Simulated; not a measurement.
# ZrCH3+ (quintet): correlated methods under varied settings, part 2 of 2

Gaussian basis; the settings change from run to run. The steps go on from the part before.

## 4. CCSD on UHF/def2-SVP

in.yaml

```yaml
crystal:
  periodic: [false, false, false]
  atoms:
    - {symbol: Zr, position_ang: [-0.359400, -0.000644, -0.001303]}
    - {symbol: C, position_ang: [2.157000, 0.003864, 0.007818]}
    - {symbol: H, position_ang: [2.276785, -1.078924, 0.014507]}
    - {symbol: H, position_ang: [2.270499, 0.550991, 0.943015]}
    - {symbol: H, position_ang: [2.277318, 0.540158, -0.932785]}
basis:
  gaussian: {orbitals: def2-SVP}
total_charge: 1
magnetization: {spin_polarized: true, initial_magnetization: 4}
correlation: {method: ccsd, electrons: outside_noble_gas}
accuracy: high
```

Command:

```console
$ dft run in.yaml --threads 1 --pin off --events-out ev --progress --plain --max-ram 2393MiB
```

Log:

```text
Functional definition: HF
  name "HF"
  cite "Fock, Z. Phys. 61, 126 (1930) doi:10.1007/BF01340294"
  parent pbe
  exchange = exact_x
  correlation = 0
1365 factors; integrals over basis functions are off by at most 2.7e-9 eV
mean field evaluation 1: about -2330.5282 eV, gradient 2.2e1 eV
mean field evaluation 2: about -2330.6395 eV, gradient 2.1e1 eV
mean field evaluation 4: about -2333.8235 eV, gradient 1.9e0 eV
mean field evaluation 8: about -2333.9189 eV, gradient 4.9e-1 eV
mean field evaluation 16: about -2334.3533 eV, gradient 6.8e-3 eV
mean field evaluation 32: about -2333.7152 eV, gradient 6.0e-1 eV
mean field evaluation 64: about -2333.8819 eV, gradient 1.6e-5 eV
mean field evaluation 96: about -2334.3268 eV, gradient 2.5e-1 eV
mean field evaluation 128: about -2334.1885 eV, gradient 1.9e-8 eV
mean field evaluation 160: about -2334.2970 eV, gradient 1.7e-3 eV
mean field evaluation 192: about -2334.3173 eV, gradient 3.0e-1 eV
mean field evaluation 224: about -2332.4303 eV, gradient 8.7e0 eV
mean field evaluation 256: about -2334.2692 eV, gradient 3.2e-1 eV
mean field evaluation 288: about -2334.3296 eV, gradient 1.3e-1 eV
mean field evaluation 320: about -2334.1885 eV, gradient 7.7e-4 eV
mean field evaluation 352: about -2333.2285 eV, gradient 2.9e0 eV
mean field evaluation 384: about -2334.2967 eV, gradient 1.2e0 eV
mean field evaluation 416: about -2334.1746 eV, gradient 2.1e0 eV
mean field evaluation 448: about -2334.1883 eV, gradient 3.1e-2 eV
mean field evaluation 480: about -2333.6602 eV, gradient 7.2e-1 eV
mean field evaluation 512: about -2333.7892 eV, gradient 1.5e0 eV
mean field evaluation 544: about -2333.0953 eV, gradient 1.2e0 eV
mean field evaluation 576: about -2332.4630 eV, gradient 8.0e-4 eV
mean field evaluation 608: about -2332.0353 eV, gradient 5.8e-1 eV
mean field evaluation 640: about -2330.5547 eV, gradient 1.5e0 eV
mean field evaluation 672: about -2330.7027 eV, gradient 4.7e0 eV
mean field evaluation 704: about -2330.9439 eV, gradient 1.9e1 eV
mean field evaluation 736: about -2333.8035 eV, gradient 2.6e-1 eV
mean field evaluation 768: about -2333.8156 eV, gradient 1.3e-1 eV
mean field evaluation 800: about -2333.2669 eV, gradient 3.9e-1 eV
mean field evaluation 832: about -2333.2803 eV, gradient 7.0e-1 eV
mean field evaluation 864: about -2334.1885 eV, gradient 5.2e-3 eV
mean field evaluation 896: about -2334.1723 eV, gradient 6.0e-1 eV
mean field evaluation 928: about -2334.1905 eV, gradient 6.8e-2 eV
mean field evaluation 960: about -2333.3591 eV, gradient 1.0e-1 eV
mean field evaluation 992: about -2332.3346 eV, gradient 4.1e-1 eV
mean field evaluation 1024: about -2332.5236 eV, gradient 5.2e-1 eV
mean field evaluation 1056: about -2332.7202 eV, gradient 2.4e0 eV
mean field evaluation 1088: about -2333.1900 eV, gradient 1.8e0 eV
mean field evaluation 1120: about -2332.7285 eV, gradient 1.9e-1 eV
mean field evaluation 1152: about -2332.0541 eV, gradient 1.5e-3 eV
mean field evaluation 1184: about -2333.1289 eV, gradient 8.5e0 eV
mean field evaluation 1216: about -2333.8547 eV, gradient 5.5e-4 eV
mean field evaluation 1248: about -2334.1839 eV, gradient 1.6e-1 eV
mean field evaluation 1280: about -2333.3584 eV, gradient 1.2e-3 eV
mean field evaluation 1312: about -2333.2921 eV, gradient 6.3e-3 eV
mean field evaluation 1344: about -2332.6417 eV, gradient 1.2e0 eV
mean field evaluation 1376: about -2332.6862 eV, gradient 3.9e-1 eV
mean field evaluation 1408: about -2330.5813 eV, gradient 3.7e0 eV
mean field evaluation 1440: about -2328.9453 eV, gradient 1.7e1 eV
mean field evaluation 1472: about -2334.3533 eV, gradient 6.9e-3 eV
mean field evaluation 1504: about -2332.9250 eV, gradient 2.4e0 eV
mean field evaluation 1536: about -2333.7948 eV, gradient 2.1e-1 eV
mean field evaluation 1568: about -2333.6362 eV, gradient 7.0e-1 eV
mean field evaluation 1600: about -2332.6559 eV, gradient 9.2e-1 eV
mean field evaluation 1632: about -2329.7740 eV, gradient 1.0e1 eV
mean field evaluation 1664: about -2334.2108 eV, gradient 1.6e-4 eV
mean field evaluation 1696: about -2332.0541 eV, gradient 2.1e-4 eV
mean field -2334.35334887 eV, -85.7859032895 hartree, gradient 2.7e-8 eV, S^2 6.012667; 38 other end points of the search recorded, 0 dependent functions left out
determinant -2334.35334887 eV, -85.7859032895 hartree, with singles and doubles -2338.96686343 eV, -85.9554468222 hartree
determinant -2334.29704430 eV, -85.7838341345 hartree, with singles and doubles -2338.90479585 eV, -85.9531658809 hartree
determinant -2334.21267888 eV, -85.7807337627 hartree, with singles and doubles -2338.84237107 eV, -85.9508718125 hartree
determinant -2334.21084482 eV, -85.7806663622 hartree, with singles and doubles -2338.83982257 eV, -85.9507781568 hartree
determinant -2334.18852187 eV, -85.7798460089 hartree, with singles and doubles -2338.84461577 eV, -85.9509543036 hartree
determinant -2334.18712383 eV, -85.7797946317 hartree, with singles and doubles -2338.84238416 eV, -85.9508722935 hartree
determinant -2333.88191899 eV, -85.7685785609 hartree, with singles and doubles -2338.61306429 eV, -85.9424449439 hartree
determinant -2333.85470286 eV, -85.7675783866 hartree, with singles and doubles -2338.61832134 eV, -85.9426381368 hartree
determinant -2333.80363688 eV, -85.7657017464 hartree, with singles and doubles -2338.41852471 eV, -85.9352957460 hartree
determinant -2333.79429522 eV, -85.7653584467 hartree, with singles and doubles -2338.52804010 eV, -85.9393203623 hartree
determinant -2333.78613661 eV, -85.7650586233 hartree, with singles and doubles -2338.51884211 eV, -85.9389823425 hartree
determinant -2333.35841413 eV, -85.7493401120 hartree, with singles and doubles -2337.85772165 eV, -85.9146866139 hartree
determinant -2333.29214559 eV, -85.7469047881 hartree, with singles and doubles -2337.99019990 eV, -85.9195550997 hartree
determinant -2333.28979308 eV, -85.7468183351 hartree, with singles and doubles -2337.98103160 eV, -85.9192181710 hartree
determinant -2332.82441251 eV, -85.7297159144 hartree, with singles and doubles -2337.39330937 eV, -85.8976197773 hartree
determinant -2332.73124370 eV, -85.7262920241 hartree, with singles and doubles -2337.34823556 eV, -85.8959633451 hartree
determinant -2332.72861629 eV, -85.7261954685 hartree, with singles and doubles -2337.34510219 eV, -85.8958481961 hartree
determinant -2332.46298338 eV, -85.7164336391 hartree, with singles and doubles -2337.12823699 eV, -85.8878785470 hartree
determinant -2332.46214331 eV, -85.7164027669 hartree, with singles and doubles -2337.12700571 eV, -85.8878332983 hartree
determinant -2332.05405984 eV, -85.7014059762 hartree, with singles and doubles -2336.77724014 eV, -85.8749796506 hartree
determinant -2331.97653348 eV, -85.6985569349 hartree, with singles and doubles -2336.68199549 eV, -85.8714794743 hartree
determinant -2334.35334887 eV, -85.7859032895 hartree, with singles and doubles -2338.96878251 eV, -85.9555173473 hartree
determinant -2334.29704430 eV, -85.7838341345 hartree, with singles and doubles -2338.90689163 eV, -85.9532428995 hartree
determinant -2334.21267888 eV, -85.7807337627 hartree, with singles and doubles -2338.85765074 eV, -85.9514333302 hartree
determinant -2334.21084482 eV, -85.7806663622 hartree, with singles and doubles -2338.85584839 eV, -85.9513670951 hartree
determinant -2334.18852187 eV, -85.7798460089 hartree, with singles and doubles -2338.85879041 eV, -85.9514752121 hartree
determinant -2334.18712383 eV, -85.7797946317 hartree, with singles and doubles -2338.85807536 eV, -85.9514489346 hartree
determinant -2333.88191899 eV, -85.7685785609 hartree, with singles and doubles -2338.67258302 eV, -85.9446322167 hartree
determinant -2333.85470286 eV, -85.7675783866 hartree, with singles and doubles -2338.65739491 eV, -85.9440740640 hartree
determinant -2333.80363688 eV, -85.7657017464 hartree, with singles and doubles -2338.41878314 eV, -85.9353052432 hartree
determinant -2333.79429522 eV, -85.7653584467 hartree, with singles and doubles -2338.56393503 eV, -85.9406394769 hartree
determinant -2333.78613661 eV, -85.7650586233 hartree, with singles and doubles -2338.55899016 eV, -85.9404577563 hartree
5 core orbitals not correlated: weight in the atoms' cores, before any rotation towards them, 0.998 or more for the frozen orbitals, at most 0.001 for the correlated occupied ones
reference -2334.35334887 eV, -85.7859032895 hartree; 7, 3 occupied and 48, 52 virtual orbitals, 1365 factors
second order -3.90360525 eV of doubles, -0.00000000 eV of singles
cycle   1  -4.61543000 eV  change    3.6e-6 eV  update   4.4e-6
cycle   2  -4.61542578 eV  change    4.2e-6 eV  update   3.7e-6
cycle   3  -4.61542288 eV  change    2.9e-6 eV  update   2.8e-6
cycle   4  -4.61542465 eV  change   -1.8e-6 eV  update   1.9e-6
cycle   5  -4.61542475 eV  change   -1.0e-7 eV  update   1.4e-6
cycle   6  -4.61542395 eV  change    8.0e-7 eV  update   1.2e-6
cycle   7  -4.61542366 eV  change    3.0e-7 eV  update   8.9e-7
cycle   8  -4.61542354 eV  change    1.1e-7 eV  update   6.3e-7
cycle   9  -4.61542360 eV  change   -6.0e-8 eV  update   5.1e-7
cycle  10  -4.61542366 eV  change   -6.0e-8 eV  update   4.2e-7
cycle  11  -4.61542356 eV  change    1.0e-7 eV  update   3.4e-7
cycle  12  -4.61542352 eV  change    5.0e-8 eV  update   2.3e-7
cycle  13  -4.61542352 eV  change  -5.6e-11 eV  update   1.0e-7
cycle  14  -4.61542348 eV  change    3.4e-8 eV  update   5.3e-8
cycle  15  -4.61542346 eV  change    2.3e-8 eV  update   3.6e-8
cycle  16  -4.61542344 eV  change    1.9e-8 eV  update   2.8e-8
cycle  17  -4.61542343 eV  change    9.5e-9 eV  update   2.1e-8
cycle  18  -4.61542320 eV  change    2.3e-7 eV  update   6.1e-8
cycle  19  -4.61542316 eV  change    3.7e-8 eV  update   2.6e-8
cycle  20  -4.61542315 eV  change    1.0e-8 eV  update   1.4e-8
cycle  21  -4.61542316 eV  change   -1.9e-9 eV  update   1.0e-8
cycle  22  -4.61542316 eV  change   -5.1e-9 eV  update   7.2e-9
cycle  23  -4.61542316 eV  change   -2.7e-9 eV  update   4.8e-9
cycle  24  -4.61542316 eV  change  -9.0e-10 eV  update   3.3e-9
cycle  25  -4.61542316 eV  change  -4.9e-10 eV  update   2.0e-9
cycle  26  -4.61542317 eV  change  -6.0e-10 eV  update   1.3e-9
cycle  27  -4.61542317 eV  change  -5.3e-10 eV  update   1.1e-9
Total energy: -2338.96877204 eV, -85.9555169624 hartree
```

It took 2.8 min on 1 thread of Arm Neoverse V2, shared host; peak memory 0.36 GiB.

From the report: ⟨S²⟩ of the determinant 6.013 (pure quintet: 6.00); correlation -4.6154 eV; T1 0.013; largest double amplitude 0.03.

## 5. The runs in one table

```tsv
level	correlated	functions	energy (eV)	time
CCSD on ROHF/def2-SVP	outside noble gas	60	-2338.8726	84 s
CCSD(T) on ROHF/def2-SVP	outside noble gas	60	-2338.9670	2.1 min
CCSD on UHF/def2-SVP	outside noble gas	60	-2338.9688	2.8 min
```

## 6. Outcome

The summary covers parts 1 to 2.

| quantity | value |
| --- | --- |
| runs | 3 |
| quickest | CCSD on ROHF/def2-SVP, 84 s |
| slowest | CCSD on UHF/def2-SVP, 2.8 min |

In words: Total energies in different bases, with other cores or another treatment of relativity can't be set against each other. CCSD on UHF/def2-SVP took 2 times as long as CCSD on ROHF/def2-SVP; the jobs differ in more than the method.
